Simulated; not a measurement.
# ThIr5 (P6/mmm): convergence test of the plane-wave cutoff, by script

A script is to give a convergence test of the plane-wave cutoff; the system is ThIr5 (P6/mmm).

Computed with an electronic-structure code through its Python package. Level of theory: DFT PBEsol, plane waves, PAW.

### Step 1. Starting point

It takes space group P6/mmm (No. 191, hexagonal). The conventional cell has a = 5.315 Å, b = 5.315 Å, c = 4.288 Å, α = 90.00°, β = 90.00°, γ = 120.00°. Th (site symmetry 6/mmm) has 18 Ir at 3.07 to 3.41 Å as nearest neighbours. Around Ir (site symmetry -6m2) lie 6 Ir at 2.64 Å. Ir (site symmetry mmm) has 8 Ir at 2.64 to 2.66 Å as nearest neighbours.

No structure file is read: the coordinates are typed or built in the script.

### Step 2. Script

Input file run_ecut.py:

```python
"""Convergence of ThIr5 with the plane-wave cutoff."""

import warnings

import dft
import matplotlib.pyplot as plt

params = {
    "smearing": "Fermi-Dirac",
}


def main() -> None:
    warnings.simplefilter("ignore", dft.DeckWarning)

    crystal = (
        dft.Lattice.of((5.315, 0.0, 0.0), (-2.6575, 4.602925, 0.0), (0.0, 0.0, 4.288))
        .atom("Th", (0.0, 0.0, 0.0))
        .atom("Ir", (1 / 3, 2 / 3, 0.0))
        .atom("Ir", (2 / 3, 1 / 3, 0.0))
        .atom("Ir", (0.5, 0.0, 0.5))
        .atom("Ir", (0.5, 0.5, 0.5))
        .atom("Ir", (0.0, 0.5, 0.5))
    )

    setup = (
        crystal.calculation()
        .functional(dft.Functional.PBESOL)
        .kpoints(5)
        .occupations(params["smearing"])
    )

    rows = []
    for value in [250, 350, 450, 550, 650, 750]:
        r = setup.basis(value).run(threads=1).report
        rows.append((value, r["free_energy_ev"] / len(r["lattice"]["sites"]), r["n_iterations"], r["n_pw"]))

    print(" cutoff (eV)   F/atom (eV)    iterations   plane waves")
    for row in rows:
        print(f"{str(row[0]):>12s}  {row[1]:12.5f}  {row[2]:12d}  {row[3]:12d}")

    # the last row is the reference
    for row in rows[:-1]:
        shift = 1000 * (row[1] - rows[-1][1])
        print(f"{row[0]}: {shift:+.2f} meV/atom" + ("  (within 5 meV)" if abs(shift) < 5 else ""))
    plt.figure(figsize=(4.5, 3))
    plt.plot([str(row[0]) for row in rows], [1000 * (row[1] - rows[-1][1]) for row in rows], "o-")
    plt.xlabel("cutoff (eV)")
    plt.ylabel("F - F(last) (meV/atom)")
    plt.tight_layout()
    plt.savefig("ecut.png", dpi=100)


if __name__ == "__main__":
    main()
```

### Step 3. Launch

On the command line:

```console
$ python run_ecut.py
```

Output:

```text
 cutoff (eV)   F/atom (eV)    iterations   plane waves
         250  -12007.48697             7           911
         350  -12008.93176             7          1555
         450  -12008.94127             7          2277
         550  -12008.94281             7          3059
         650  -12008.94297             7          3905
         750  -12008.94304             7          4945
250: +1456.06 meV/atom
350: +11.27 meV/atom
450: +1.77 meV/atom  (within 5 meV)
550: +0.23 meV/atom  (within 5 meV)
650: +0.07 meV/atom  (within 5 meV)
```

Wall time 24 s (1 thread of AMD EPYC 7R43 (Zen 3), shared host); peak memory 0.66 GiB.

### Step 4. The engine's runs

The 6 runs, in the order started:

| run | cutoff (eV) | energy from run 6 (meV/atom) | SCF cycles | CPU time (s) |
| --- | --- | --- | --- | --- |
| 1 | 250 | 1456.06 | 7 | 1.7 |
| 2 | 350 | 11.27 | 7 | 2.2 |
| 3 | 450 | 1.77 | 7 | 3 |
| 4 | 550 | 0.23 | 7 | 3.7 |
| 5 | 650 | 0.07 | 7 | 4.5 |
| 6 | 750 | 0.00 | 7 | 5.7 |

Energies are free energies F = E - TS of the smeared occupations. 

### Step 5. Summary of results

| quantity | value |
| --- | --- |
| runs compared | 6 |
| last run but one, from the last | +0.07 meV/atom |
| within 5 meV/atom of the last run from | 450 |

**Reading.** Runs 1, 2: each has a cutoff under the recommended one, so what rests on them isn't a property of the system. From 450 eV on it stays within 5 meV an atom of the value at 750 eV; the first row (250 eV) is off by 1456.1 meV and the last but one by 0.07 meV. The energy falls steadily, as expected when plane waves are added. Notes:
- Spin is left out of this run.
- For a metal this k-point mesh is coarse: on a finer one energies can move by several to tens of meV an atom and pressures by half a GPa or more, differences at one mesh by less.
- Spin-orbit coupling, which matters for elements this heavy, is left out.
- Shifts are counted from the last row, which is itself no proven limit.
- The script silences the warnings on its input, which a real study should read.
